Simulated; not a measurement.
# PdF4: a trial structure relaxed, part 2 of 3

Where does PdF4 go from the start given, structure listed in a database for this formula (P1, No. 1)?

DFT PBE, scalar-relativistic, plane waves, PAW. Earlier steps stand in the parts before.

## (3) Rough relaxation on the coarse mesh

Changes to input.yaml since step 2:

```diff
@@ -29 +29,6 @@
   eigenvalues: true
+relax:
+  adjacent_minimum: "off"
+  f_tol: 0.04
+  max_steps: 70
+  cell: { stress_tol: 0.4 }
```

Started as:

```sh
> dft run input.yaml --threads 1 --pin off --max-ram 2560MiB --backend cpu --events-out ev --progress --plain --runs-dir out
```

What it wrote:

```text
Warning: RAYON_NUM_THREADS=1 ignored (pool sized by the plan → 1); use --threads N
Engine: dft, aarch64-unknown-linux-gnu
Pseudopotentials: kind: paw
Pseudopotential: Pd, paw, valence charge 18, recommended cutoff 420 eV (normal), Pd.paw
Pseudopotential: F, paw, valence charge 7, recommended cutoff 420 eV (normal), F.paw
Functional definition: PBE
  parameter kappa = 0.804
  parameter beta = 0.06672455060314922
  exchange = pbe_x(kappa = kappa, mu = beta*pi^2/3)
  correlation = pbe_c(beta = beta)
Crystal: 10 atoms, lattice volume = 135.424 Å³
Basis set: ecut = 420 eV, 2643 PW (Γ), exchange–correlation on 80×80×80 points (8 copies of the dense FFT grid, shifted against one another)
Bands: 56, of which v1, the nominal top of the filled ones, is band 46 counted from 1 (45 counted from 0)
Symmetry: 1 space group operations
Space group: P1 (ITA 1), of the structure as read, at distance tolerance 5.1e-5 Å
k-points: 36 of 64 (time reversal used)
Non-local potential: Pd, projectors of the file, l = 0: 2, l = 1: 2, l = 2: 2, l = 3: 1
Non-local potential: F, projectors of the file, l = 0: 2, l = 1: 2, l = 2: 1
PAW form: soft (Blöchl's): semilocal exchange-correlation on the pseudo side does not see the compensation charge
PAW one-centre angular grid: Pd, 590 points (default); XC on 64 Gauss nodes
PAW one-centre angular grid: F, 110 points (default); XC on 64 Gauss nodes
Initial density: superposition of atomic densities (neutral atoms: chi_scale 0, normalization atom), corrected by the library's trained network
Initial wavefunctions: pseudopotential atomic-orbital guess
Functional: x = pbe(κ = 0.804, μ = 0.2195149727645171), c = pbe(β = 0.06672455060314922)
SCF iter   1: F=—  HF=-20402.127114 eV  |F-HF|=—  |Δ(HF+E_count)|=         —  Δρ=7.35e-3  dr2=2.71e-2  ethr=1.77e-3  ⟨swp⟩=6.4  Hψ=8078  notcnv=0  defer=8
preconditioner: auto → Resta (q_TF=auto, 2.558 Å⁻¹)  ε∞=4.7  [insulator: Δε(μ)=0.696 eV  Ē_g=14.512 eV  σ=0.100 eV  W_gap=1.00  n_scr=42 (ndim 8)  ℏωp=27.8 eV  f_vac=0.220  D(μ)=0.00/eV (n_scr^D=0)  ε∞_Penn≈4.7]
SCF iter   2: F=—  HF=-20402.124783 eV  |F-HF|=—  |Δ(HF+E_count)|=   2.33e-3  Δρ=3.20e-3  dr2=5.40e-3  ethr=2.95e-5  ⟨swp⟩=2.1  Hψ=2673  notcnv=0  defer=34
SCF iter   3: F=—  HF=-20402.125086 eV  |F-HF|=—  |Δ(HF+E_count)|=   3.03e-4  Δρ=1.66e-3  dr2=2.50e-3  ethr=5.87e-6  ⟨swp⟩=2.0  Hψ=2993  notcnv=0  defer=34
SCF iter   4: F=—  HF=-20402.125073 eV  |F-HF|=—  |Δ(HF+E_count)|=   1.31e-5  Δρ=5.14e-4  dr2=2.96e-4  ethr=2.72e-6  ⟨swp⟩=2.4  Hψ=2881  notcnv=0  defer=34
SCF iter   5: F=—  HF=-20402.125100 eV  |F-HF|=—  |Δ(HF+E_count)|=   2.76e-5  Δρ=3.09e-4  dr2=1.02e-4  ethr=3.22e-7  ⟨swp⟩=2.1  Hψ=2775  notcnv=0  defer=34
SCF iter   6: F=—  HF=-20402.125093 eV  |F-HF|=—  |Δ(HF+E_count)|=   7.54e-6  Δρ=1.16e-4  dr2=1.56e-5  ethr=1.10e-7  ⟨swp⟩=2.0  Hψ=2932  notcnv=0  defer=34
SCF iter   7: F=—  HF=-20402.125032 eV  |F-HF|=—  |Δ(HF+E_count)|=   6.10e-5  Δρ=5.13e-5  dr2=2.79e-6  ethr=1.69e-8  ⟨swp⟩=2.4  Hψ=3089  notcnv=0  defer=34
SCF iter   8: F=—  HF=-20402.125033 eV  |F-HF|=—  |Δ(HF+E_count)|=   9.35e-7  Δρ=2.89e-5  dr2=9.82e-7  ethr=3.04e-9  ⟨swp⟩=2.1  Hψ=3007  notcnv=0  defer=34
SCF iter   9: F=—  HF=-20402.125033 eV  |F-HF|=—  |Δ(HF+E_count)|=   1.44e-7  Δρ=1.08e-5  dr2=1.22e-7  ethr=1.07e-9  ⟨swp⟩=2.0  Hψ=3098  notcnv=0  defer=34
SCF iter  10: F=-20402.125033 eV  HF=-20402.125033 eV  |F-HF|=4.34e-9  |Δ(HF+E_count)|=   3.14e-8  Δρ=4.77e-6  dr2=2.59e-8  ethr=1.09e-10  ⟨swp⟩=9.9  Hψ=7886  notcnv=0
SCF 1 converged in 10 iterations: F = -20402.125033 eV  dr2 = 2.59e-8
relax step   1: F+E_penalty+E_count = -20402.12503299 eV  Δ(F+E_penalty+E_count) = +0.000e0 eV  max|allowed force component| = 1.754e0 eV/Å  Δτ_max = 0.0000 Å  P = -0.746 GPa  Ω = 135.424 Å³  (10 SCF iters, dr2 threshold 1.00e-7 eV, accepted)
Crystal: 10 atoms, lattice volume = 135.890 Å³
Basis set: ecut = 420 eV, 2667 PW (Γ), exchange–correlation on 80×80×80 points (8 copies of the dense FFT grid, shifted against one another)
Initial density: handed on by an earlier stage of this run
Initial wavefunctions: those handed on with the density
iter 1 solved again at ethr=1.05e-4 eV; its pass at ethr=3.10e-3 eV (dr2=9.66e-2 eV) is discarded
SCF iter   1: F=—  HF=-20402.261959 eV  |F-HF|=—  |Δ(HF+E_count)|=         —  Δρ=2.03e-2  dr2=9.48e-2  ethr=1.05e-4  ⟨swp⟩=2.0  Hψ=7981  notcnv=0
preconditioner: auto → Resta (q_TF=auto, 2.557 Å⁻¹)  ε∞=4.6  [insulator: Δε(μ)=0.747 eV  Ē_g=14.565 eV  σ=0.100 eV  W_gap=1.00  n_scr=42 (ndim 8)  ℏωp=27.8 eV  f_vac=0.228  D(μ)=0.00/eV (n_scr^D=0)  ε∞_Penn≈4.6]
SCF iter   2: F=—  HF=-20402.261442 eV  |F-HF|=—  |Δ(HF+E_count)|=   5.17e-4  Δρ=1.01e-2  dr2=2.28e-2  ethr=1.03e-4  ⟨swp⟩=2.7  Hψ=3274  notcnv=0
SCF iter   3: F=—  HF=-20402.264109 eV  |F-HF|=—  |Δ(HF+E_count)|=   2.67e-3  Δρ=4.36e-3  dr2=8.23e-3  ethr=2.47e-5  ⟨swp⟩=2.8  Hψ=3483  notcnv=0
SCF iter   4: F=—  HF=-20402.264206 eV  |F-HF|=—  |Δ(HF+E_count)|=   9.66e-5  Δρ=1.09e-3  dr2=1.39e-3  ethr=8.94e-6  ⟨swp⟩=2.1  Hψ=3360  notcnv=0
SCF iter   5: F=—  HF=-20402.264072 eV  |F-HF|=—  |Δ(HF+E_count)|=   1.34e-4  Δρ=4.44e-4  dr2=2.62e-4  ethr=1.51e-6  ⟨swp⟩=3.0  Hψ=3585  notcnv=0
SCF iter   6: F=—  HF=-20402.263963 eV  |F-HF|=—  |Δ(HF+E_count)|=   1.08e-4  Δρ=1.70e-4  dr2=5.33e-5  ethr=2.85e-7  ⟨swp⟩=1.0  Hψ=2001  notcnv=0
SCF iter   7: F=—  HF=-20402.263963 eV  |F-HF|=—  |Δ(HF+E_count)|=   1.86e-8  Δρ=1.29e-4  dr2=1.81e-5  ethr=5.79e-8  ⟨swp⟩=2.6  Hψ=2914  notcnv=0
SCF iter   8: F=—  HF=-20402.263963 eV  |F-HF|=—  |Δ(HF+E_count)|=   4.42e-7  Δρ=2.76e-5  dr2=1.04e-6  ethr=1.96e-8  ⟨swp⟩=2.9  Hψ=3419  notcnv=0
SCF iter   9: F=-20402.263963 eV  HF=-20402.263963 eV  |F-HF|=2.50e-7  |Δ(HF+E_count)|=   4.13e-7  Δρ=2.15e-5  dr2=4.53e-7  ethr=1.09e-9  ⟨swp⟩=6.1  Hψ=7740  notcnv=0
SCF 2 converged in 9 iterations: F = -20402.263963 eV  dr2 = 4.53e-7
relax step   2: F+E_penalty+E_count = -20402.26396305 eV  Δ(F+E_penalty+E_count) = -1.389e-1 eV  max|allowed force component| = 3.703e-1 eV/Å  Δτ_max = 0.0524 Å  P = -0.499 GPa  Ω = 135.890 Å³  energy of the carried Pulay correction = -2.218e-3 eV  (9 SCF iters, dr2 threshold 1.00e-6 eV, accepted)
Crystal: 10 atoms, lattice volume = 135.102 Å³
iter 1 solved again at ethr=2.15e-5 eV; its pass at ethr=3.10e-3 eV (dr2=1.98e-2 eV) is discarded
SCF iter   1: F=—  HF=-20402.291038 eV  |F-HF|=—  |Δ(HF+E_count)|=         —  Δρ=1.01e-2  dr2=1.91e-2  ethr=2.15e-5  ⟨swp⟩=3.0  Hψ=8413  notcnv=0
preconditioner: auto → Resta (q_TF=auto, 2.559 Å⁻¹)  ε∞=4.6  [insulator: Δε(μ)=0.799 eV  Ē_g=14.615 eV  σ=0.100 eV  W_gap=1.00  n_scr=42 (ndim 8)  ℏωp=27.9 eV  f_vac=0.226  D(μ)=0.00/eV (n_scr^D=0)  ε∞_Penn≈4.6]
SCF iter   2: F=—  HF=-20402.291218 eV  |F-HF|=—  |Δ(HF+E_count)|=   1.80e-4  Δρ=4.93e-3  dr2=4.87e-3  ethr=2.07e-5  ⟨swp⟩=2.0  Hψ=3260  notcnv=0
SCF iter   3: F=—  HF=-20402.292215 eV  |F-HF|=—  |Δ(HF+E_count)|=   9.97e-4  Δρ=2.05e-3  dr2=3.15e-3  ethr=5.30e-6  ⟨swp⟩=2.8  Hψ=3387  notcnv=0
SCF iter   4: F=—  HF=-20402.291925 eV  |F-HF|=—  |Δ(HF+E_count)|=   2.90e-4  Δρ=4.27e-4  dr2=1.50e-4  ethr=3.43e-6  ⟨swp⟩=2.0  Hψ=3206  notcnv=0
SCF iter   5: F=—  HF=-20402.291835 eV  |F-HF|=—  |Δ(HF+E_count)|=   9.02e-5  Δρ=1.90e-4  dr2=3.37e-5  ethr=1.63e-7  ⟨swp⟩=2.9  Hψ=3596  notcnv=0
SCF iter   6: F=—  HF=-20402.291834 eV  |F-HF|=—  |Δ(HF+E_count)|=   1.02e-6  Δρ=6.53e-5  dr2=4.89e-6  ethr=3.66e-8  ⟨swp⟩=1.0  Hψ=2016  notcnv=0
SCF iter   7: F=—  HF=-20402.291834 eV  |F-HF|=—  |Δ(HF+E_count)|=   7.13e-7  Δρ=4.35e-5  dr2=2.38e-6  ethr=1.09e-9  ⟨swp⟩=6.0  Hψ=7824  notcnv=0
SCF iter   8: F=-20402.291834 eV  HF=-20402.291834 eV  |F-HF|=8.13e-9  |Δ(HF+E_count)|=   8.98e-8  Δρ=1.04e-5  dr2=1.50e-7  ethr=1.09e-9  ⟨swp⟩=2.0  Hψ=7182  notcnv=0
SCF 3 converged in 8 iterations: F = -20402.291834 eV  dr2 = 1.50e-7
relax step   3: F+E_penalty+E_count = -20402.29183430 eV  Δ(F+E_penalty+E_count) = -2.787e-2 eV  max|allowed force component| = 8.775e-2 eV/Å  Δτ_max = 0.0321 Å  P = +0.172 GPa  Ω = 135.102 Å³  energy of the carried Pulay correction = +1.537e-3 eV  (8 SCF iters, dr2 threshold 1.00e-6 eV, accepted)
Crystal: 10 atoms, lattice volume = 135.236 Å³
Basis set: ecut = 420 eV, 2651 PW (Γ), exchange–correlation on 80×80×80 points (8 copies of the dense FFT grid, shifted against one another)
iter 1 solved again at ethr=7.83e-6 eV; its pass at ethr=3.10e-3 eV (dr2=7.20e-3 eV) is discarded
SCF iter   1: F=—  HF=-20402.292473 eV  |F-HF|=—  |Δ(HF+E_count)|=         —  Δρ=6.25e-3  dr2=7.09e-3  ethr=7.83e-6  ⟨swp⟩=2.0  Hψ=8569  notcnv=0
preconditioner: auto → Resta (q_TF=auto, 2.559 Å⁻¹)  ε∞=4.6  [insulator: Δε(μ)=0.803 eV  Ē_g=14.611 eV  σ=0.100 eV  W_gap=1.00  n_scr=42 (ndim 8)  ℏωp=27.8 eV  f_vac=0.228  D(μ)=0.00/eV (n_scr^D=0)  ε∞_Penn≈4.6]
SCF iter   2: F=—  HF=-20402.292177 eV  |F-HF|=—  |Δ(HF+E_count)|=   2.96e-4  Δρ=2.95e-3  dr2=1.49e-3  ethr=7.70e-6  ⟨swp⟩=1.0  Hψ=2016  notcnv=0
SCF iter   3: F=—  HF=-20402.292420 eV  |F-HF|=—  |Δ(HF+E_count)|=   2.43e-4  Δρ=6.11e-4  dr2=2.96e-4  ethr=1.62e-6  ⟨swp⟩=2.2  Hψ=3179  notcnv=0
SCF iter   4: F=—  HF=-20402.292296 eV  |F-HF|=—  |Δ(HF+E_count)|=   1.24e-4  Δρ=1.90e-4  dr2=2.37e-5  ethr=3.22e-7  ⟨swp⟩=2.3  Hψ=2993  notcnv=0
SCF iter   5: F=—  HF=-20402.292298 eV  |F-HF|=—  |Δ(HF+E_count)|=   2.14e-6  Δρ=7.40e-5  dr2=5.11e-6  ethr=2.58e-8  ⟨swp⟩=2.7  Hψ=3081  notcnv=0
SCF iter   6: F=-20402.292298 eV  HF=-20402.292297 eV  |F-HF|=3.23e-7  |Δ(HF+E_count)|=   4.04e-7  Δρ=2.83e-5  dr2=4.65e-7  ethr=5.23e-10  ⟨swp⟩=2.8  Hψ=7289  notcnv=0
SCF 4 converged in 6 iterations: F = -20402.292298 eV  dr2 = 4.65e-7
relax step   4: F+E_penalty+E_count = -20402.29229769 eV  Δ(F+E_penalty+E_count) = -4.634e-4 eV  max|allowed force component| = 7.676e-2 eV/Å  Δτ_max = 0.0193 Å  P = +0.185 GPa  Ω = 135.236 Å³  energy of the carried Pulay correction = +8.984e-4 eV  (6 SCF iters, dr2 threshold 4.81e-7 eV, accepted)
Crystal: 10 atoms, lattice volume = 135.629 Å³
Basis set: ecut = 420 eV, 2659 PW (Γ), exchange–correlation on 80×80×80 points (8 copies of the dense FFT grid, shifted against one another)
iter 1 solved again at ethr=1.55e-5 eV; its pass at ethr=3.10e-3 eV (dr2=1.42e-2 eV) is discarded
SCF iter   1: F=—  HF=-20402.292449 eV  |F-HF|=—  |Δ(HF+E_count)|=         —  Δρ=8.81e-3  dr2=1.43e-2  ethr=1.55e-5  ⟨swp⟩=2.9  Hψ=7901  notcnv=0
preconditioner: auto → Resta (q_TF=auto, 2.557 Å⁻¹)  ε∞=4.6  [insulator: Δε(μ)=0.808 eV  Ē_g=14.594 eV  σ=0.100 eV  W_gap=1.00  n_scr=42 (ndim 8)  ℏωp=27.8 eV  f_vac=0.230  D(μ)=0.00/eV (n_scr^D=0)  ε∞_Penn≈4.6]
SCF iter   2: F=—  HF=-20402.291744 eV  |F-HF|=—  |Δ(HF+E_count)|=   7.05e-4  Δρ=4.16e-3  dr2=3.01e-3  ethr=1.55e-5  ⟨swp⟩=1.0  Hψ=2016  notcnv=0
SCF iter   3: F=—  HF=-20402.292295 eV  |F-HF|=—  |Δ(HF+E_count)|=   5.51e-4  Δρ=1.09e-3  dr2=1.08e-3  ethr=3.27e-6  ⟨swp⟩=2.3  Hψ=3357  notcnv=0
SCF iter   4: F=—  HF=-20402.292127 eV  |F-HF|=—  |Δ(HF+E_count)|=   1.68e-4  Δρ=2.87e-4  dr2=4.42e-5  ethr=1.17e-6  ⟨swp⟩=2.8  Hψ=3174  notcnv=0
SCF iter   5: F=—  HF=-20402.292071 eV  |F-HF|=—  |Δ(HF+E_count)|=   5.53e-5  Δρ=1.33e-4  dr2=1.69e-5  ethr=4.80e-8  ⟨swp⟩=2.6  Hψ=3275  notcnv=0
SCF iter   6: F=—  HF=-20402.292069 eV  |F-HF|=—  |Δ(HF+E_count)|=   2.01e-6  Δρ=4.22e-5  dr2=1.05e-6  ethr=1.84e-8  ⟨swp⟩=2.7  Hψ=3080  notcnv=0
SCF iter   7: F=—  HF=-20402.292070 eV  |F-HF|=—  |Δ(HF+E_count)|=   7.96e-7  Δρ=2.61e-5  dr2=7.85e-7  ethr=4.00e-10  ⟨swp⟩=5.9  Hψ=7691  notcnv=0
SCF iter   8: F=-20402.292070 eV  HF=-20402.292070 eV  |F-HF|=2.52e-8  |Δ(HF+E_count)|=   3.11e-9  Δρ=1.35e-5  dr2=8.70e-8  ethr=4.00e-10  ⟨swp⟩=2.4  Hψ=7196  notcnv=0
SCF 5 converged in 8 iterations: F = -20402.292070 eV  dr2 = 8.70e-8
relax step   5: F+E_penalty+E_count = -20402.29207010 eV  Δ(F+E_penalty+E_count) = +2.276e-4 eV  max|allowed force component| = 7.787e-3 eV/Å  Δτ_max = 0.0282 Å  P = -0.008 GPa  Ω = 135.629 Å³  energy of the carried Pulay correction = -9.767e-4 eV  (8 SCF iters, dr2 threshold 3.68e-7 eV, accepted)
Initial wavefunctions: pseudopotential atomic-orbital guess (no wavefunctions were taken with the density)
iter 1 solved again at ethr=3.84e-7 eV; its pass at ethr=3.10e-3 eV (dr2=3.53e-4 eV) is discarded
SCF iter   1: F=—  HF=-20402.293071 eV  |F-HF|=—  |Δ(HF+E_count)|=         —  Δρ=1.72e-4  dr2=2.26e-6  ethr=3.84e-7  ⟨swp⟩=3.0  Hψ=12619  notcnv=0
preconditioner: auto → Resta (q_TF=auto, 2.557 Å⁻¹)  ε∞=4.6  [insulator: Δε(μ)=0.811 eV  Ē_g=14.594 eV  σ=0.100 eV  W_gap=1.00  n_scr=42 (ndim 8)  ℏωp=27.8 eV  f_vac=0.230  D(μ)=0.00/eV (n_scr^D=0)  ε∞_Penn≈4.6]
SCF iter   2: F=—  HF=-20402.293594 eV  |F-HF|=—  |Δ(HF+E_count)|=   5.23e-4  Δρ=8.73e-5  dr2=6.52e-7  ethr=2.46e-9  ⟨swp⟩=2.0  Hψ=3383  notcnv=0
SCF iter   3: F=—  HF=-20402.293796 eV  |F-HF|=—  |Δ(HF+E_count)|=   2.02e-4  Δρ=2.79e-5  dr2=7.68e-7  ethr=7.09e-10  ⟨swp⟩=2.0  Hψ=3384  notcnv=0
SCF iter   4: F=—  HF=-20402.293799 eV  |F-HF|=—  |Δ(HF+E_count)|=   3.12e-6  Δρ=3.98e-6  dr2=6.72e-9  ethr=7.09e-10  ⟨swp⟩=2.8  Hψ=3085  notcnv=0
SCF iter   5: F=-20402.293799 eV  HF=-20402.293799 eV  |F-HF|=6.51e-10  |Δ(HF+E_count)|=   9.56e-8  Δρ=1.63e-6  dr2=2.69e-9  ethr=6.96e-12  ⟨swp⟩=5.9  Hψ=7090  notcnv=0
SCF 6 converged in 5 iterations: F = -20402.293799 eV  dr2 = 2.69e-9
relax step   6: F+E_penalty+E_count = -20402.29379931 eV  Δ(F+E_penalty+E_count) = -1.729e-3 eV  max|allowed force component| = 7.540e-3 eV/Å  Δτ_max = 0.0000 Å  P = +0.013 GPa  Ω = 135.629 Å³  stress off target by 1.01e-1 GPa  SCF on the basis re-selected at this cell (its energy is not comparable with the rows above)  (5 SCF iters)
basis re-selected at this cell: Δ(F+E_penalty+E_count) = -1.729e-3 eV, ΔP = +0.022 GPa vs the last step (what re-selecting the basis moved, of the pressure what is left beyond the Pulay correction that the steps carried, after the strain that the cell walked since its last selection, with what the two solves' SCF thresholds leave and, on support functions, any second-order correction that the steps lacked; it is no measure of the basis error at this ecutwfc). This SCF's stress stands 1.01e-1 GPa from its target on what of the cell is left free (relax.cell.stress_tol is 4.00e-1 GPa) and its largest allowed force component is 7.54e-3 eV/Å (relax.f_tol is 4.00e-2 eV/Å): within both
SCF converged after 5 iterations
Free energy (F): -20402.293799 eV
Harris-Foulkes:  -20402.293799 eV  (|F-HF|=6.51e-10)
Internal energy: -20402.293799 eV  (E = F + TS)
E sigma→0 (E₀):  -20402.293799 eV
Fermi energy:    3.174246 eV
--- Per-component energies (eV) ---
  E_band       = -1239.589538
  E_kinetic    = 2643.351125
  E_local      = -11555.452762  (includes V_loc(G=0)·N_el)
  E_nonlocal   = 1019.444285
  E_hartree    = 4523.921859
  E_xc         = -963.961901
  E_vxc        = -1225.767325  (∫ρ·V_xc dr)
  E_paw        = -9093.044510  (= ΣΔE_a)
  E_vpaw       = -1169.025820  (= ΣTr[D̂ρ^β])
  E_aug_tail   = 0.016447  (compensation charges beyond the density's cutoff)
  E_ewald      = -6976.568342
  E_smearing   = -0.000000  (= −TS)
  E_closure    = 0.000000  (closes the sum)
  Σ components = -20402.293799   (vs F -20402.293799, Δ=0.00e0)
--- Forces (eV/Å), atoms counted from 1 ---
  atom   1  Pd    -0.00476782    -0.00753975    -0.00003056
  atom   2  Pd    -0.00482882    -0.00752787     0.00004674
  atom   3  F      0.00240756     0.00288267     0.00254934
  atom   4  F      0.00281593     0.00276578    -0.00277532
  atom   5  F     -0.00170131     0.00168627    -0.00244986
  atom   6  F      0.00242540    -0.00048091     0.00286902
  atom   7  F      0.00257397    -0.00035558    -0.00260583
  atom   8  F     -0.00149290     0.00175719     0.00303662
  atom   9  F      0.00114783     0.00356802    -0.00298275
  atom  10  F      0.00142266     0.00324446     0.00234077
  max |Σ_I F_I| component: 2.51e-6 eV/Å
--- Stress (GPa, compression-positive) ---
        0.026974       0.047715       0.002349
        0.047715       0.069472       0.003316
        0.002349       0.003315      -0.056228
  P = ⅓ Tr σ = 0.0134 GPa (0.134 kbar)
--- Band table (eV; the first three rows and the last of 36) ---
  k-point 0: bands = ["-83.0565", "-83.0560", "-48.7290", "-48.7287", "-48.6900", "-48.6896", "-48.6696", "-48.6676", "-19.8237", "-19.4867", "-19.3552", "-19.3547", "-18.3016", "-18.1122", "-18.1092", "-18.0388", "-4.1676", "-3.7693", "-3.2278", "-3.2276", "-2.6159", "-2.1224", "-2.1108", "-2.1060", "-2.0641", "-1.5365", "-1.0275", "-0.9685", "-0.8431", "-0.5512", "-0.3289", "0.2651", "0.2662", "0.2856", "0.6955", "0.7158", "0.7809", "0.9926", "1.2241", "1.2358", "1.8649", "2.1830", "2.1963", "2.2137", "2.3020", "2.7809", "3.6021", "4.5936", "4.5952", "4.7199", "9.5176", "15.3032", "15.3032", "15.7176", "15.7569", "16.3906"]
  k-point 1: bands = ["-83.0564", "-83.0561", "-48.7287", "-48.7285", "-48.6905", "-48.6901", "-48.6691", "-48.6676", "-19.7547", "-19.4782", "-19.4125", "-19.3757", "-18.2826", "-18.1567", "-18.0965", "-18.0366", "-4.0722", "-3.7539", "-3.1660", "-3.0443", "-2.5887", "-2.3160", "-2.2815", "-1.8530", "-1.7470", "-1.5445", "-1.2819", "-1.0540", "-0.8256", "-0.5084", "-0.3744", "-0.1784", "0.2049", "0.2393", "0.5666", "0.6314", "0.8933", "0.9341", "1.3250", "1.3782", "1.8417", "2.0516", "2.1428", "2.3713", "2.4457", "2.7255", "3.5949", "4.2444", "4.7083", "4.8877", "10.1835", "13.7678", "15.2858", "15.7907", "15.9344", "16.1164"]
  k-point 2: bands = ["-83.0563", "-83.0563", "-48.7284", "-48.7284", "-48.6908", "-48.6908", "-48.6681", "-48.6681", "-19.5908", "-19.5907", "-19.4204", "-19.4203", "-18.2301", "-18.2301", "-18.0612", "-18.0612", "-3.8670", "-3.8670", "-2.9862", "-2.9861", "-2.4224", "-2.4224", "-2.0282", "-2.0282", "-1.7442", "-1.7441", "-0.9541", "-0.9541", "-0.8961", "-0.8960", "-0.4768", "-0.4765", "0.1897", "0.1897", "0.5551", "0.5552", "0.8931", "0.8931", "1.4195", "1.4196", "1.8313", "1.8314", "2.3710", "2.3711", "2.6060", "2.6062", "3.8133", "3.8133", "4.8684", "4.8685", "11.8124", "11.8125", "15.3625", "15.3627", "16.0041", "16.0045"]
  k-point 35: bands = ["-83.0563", "-83.0562", "-48.7290", "-48.7290", "-48.6897", "-48.6897", "-48.6686", "-48.6686", "-19.6395", "-19.6394", "-19.3556", "-19.3556", "-18.1920", "-18.1919", "-18.1168", "-18.1167", "-4.0761", "-4.0760", "-3.2142", "-3.2141", "-1.9426", "-1.9425", "-1.7296", "-1.7296", "-1.7205", "-1.7204", "-0.9506", "-0.9506", "-0.9324", "-0.9324", "-0.3474", "-0.3474", "-0.0391", "-0.0390", "0.5054", "0.5055", "0.7473", "0.7474", "1.4343", "1.4344", "2.2123", "2.2124", "2.2907", "2.2908", "2.3569", "2.3569", "3.7209", "3.7210", "4.5936", "4.5936", "13.0961", "13.0962", "13.9405", "13.9406", "15.0797", "15.0798"]
--- Relaxed structure (5 steps of the walk, 5 accepted, 1 SCFs on fresh bases) ---
  F+E_penalty+E_count = -20402.29379931 eV   max|allowed force component| = 7.540e-3 eV/Å   (the final SCF, on the basis selected at the relaxed cell)
  cell:  # Å, volume = 135.6287 Å³
    - [5.597177531710771, 0.023861941439986226, -0.0002836868364860693]
    - [-2.288117523009722, 5.108315051886223, -0.00027624934027019245]
    - [-1.6547724887271793, -2.566457587710132, 4.734804580417783]
  atoms:
    - { symbol: Pd, position: [0.2594745557657193, 0.7600967418371998, 0.502245755777221] }
    - { symbol: Pd, position: [0.009459766977357975, 0.010093415784928172, 0.0022362257256746177] }
    - { symbol: F, position: [0.4216290715425456, 0.21228768899707473, 0.19827395186788832] }
    - { symbol: F, position: [0.015601599612765527, 0.22628339070438183, 0.806314667609669] }
    - { symbol: F, position: [0.012421893190004418, 0.3024362606491605, 0.3052015579116312] }
    - { symbol: F, position: [0.9988229694839272, 0.7101041446212649, 0.6992220019786238] }
    - { symbol: F, position: [0.5517876470639821, 0.7630394268558084, 0.8052189038392417] }
    - { symbol: F, position: [0.9594934558081687, 0.7494717420318473, 0.19922778394658386] }
    - { symbol: F, position: [0.475697707351782, 0.7662485885590632, 0.30634916508635707] }
    - { symbol: F, position: [0.4616913332037472, 0.17226159995927096, 0.6983019862571093] }
```

It took 2.2 min on 1 thread of Arm Neoverse V2, shared host; peak memory 0.48 GiB.

Step by step:

| step | E - E(step 1) (eV/cell) | largest force component (eV/Å) | pressure (GPa) | volume (Å³) |
| --- | --- | --- | --- | --- |
| 1 | 0.0000 | 1.7539 | -0.75 | 135.42 |
| 2 | -0.1389 | 0.3703 | -0.50 | 135.89 |
| 3 | -0.1668 | 0.0878 | 0.17 | 135.10 |
| 4 | -0.1673 | 0.0768 | 0.18 | 135.24 |
| 5 | -0.1670 | 0.0078 | -0.01 | 135.63 |
| 6 | -0.1688 | 0.0075 | 0.01 | 135.63 |

Step 1 is the start. Step 6 repeats the geometry before it on a plane-wave basis chosen anew for that cell, so its energy need not be comparable with the rows above.

|  | before | after | change |
| --- | --- | --- | --- |
| a (Å) | 5.582 | 5.597 | +0.3 % |
| b (Å) | 5.582 | 5.597 | +0.3 % |
| c (Å) | 5.649 | 5.634 | -0.3 % |
| α (°) | 106.87 | 107.20 | +0.3 % |
| β (°) | 106.87 | 107.20 | +0.3 % |
| γ (°) | 114.37 | 113.88 | -0.4 % |
| volume (Å³/atom) | 13.54 | 13.56 | +0.2 % |
| shortest distance (Å) | 1.815 | 1.861 | +2.5 % |
| space group (0.01 Å) | P1 | Fdd2 | changed |

(Continued in part 3 of 3.)
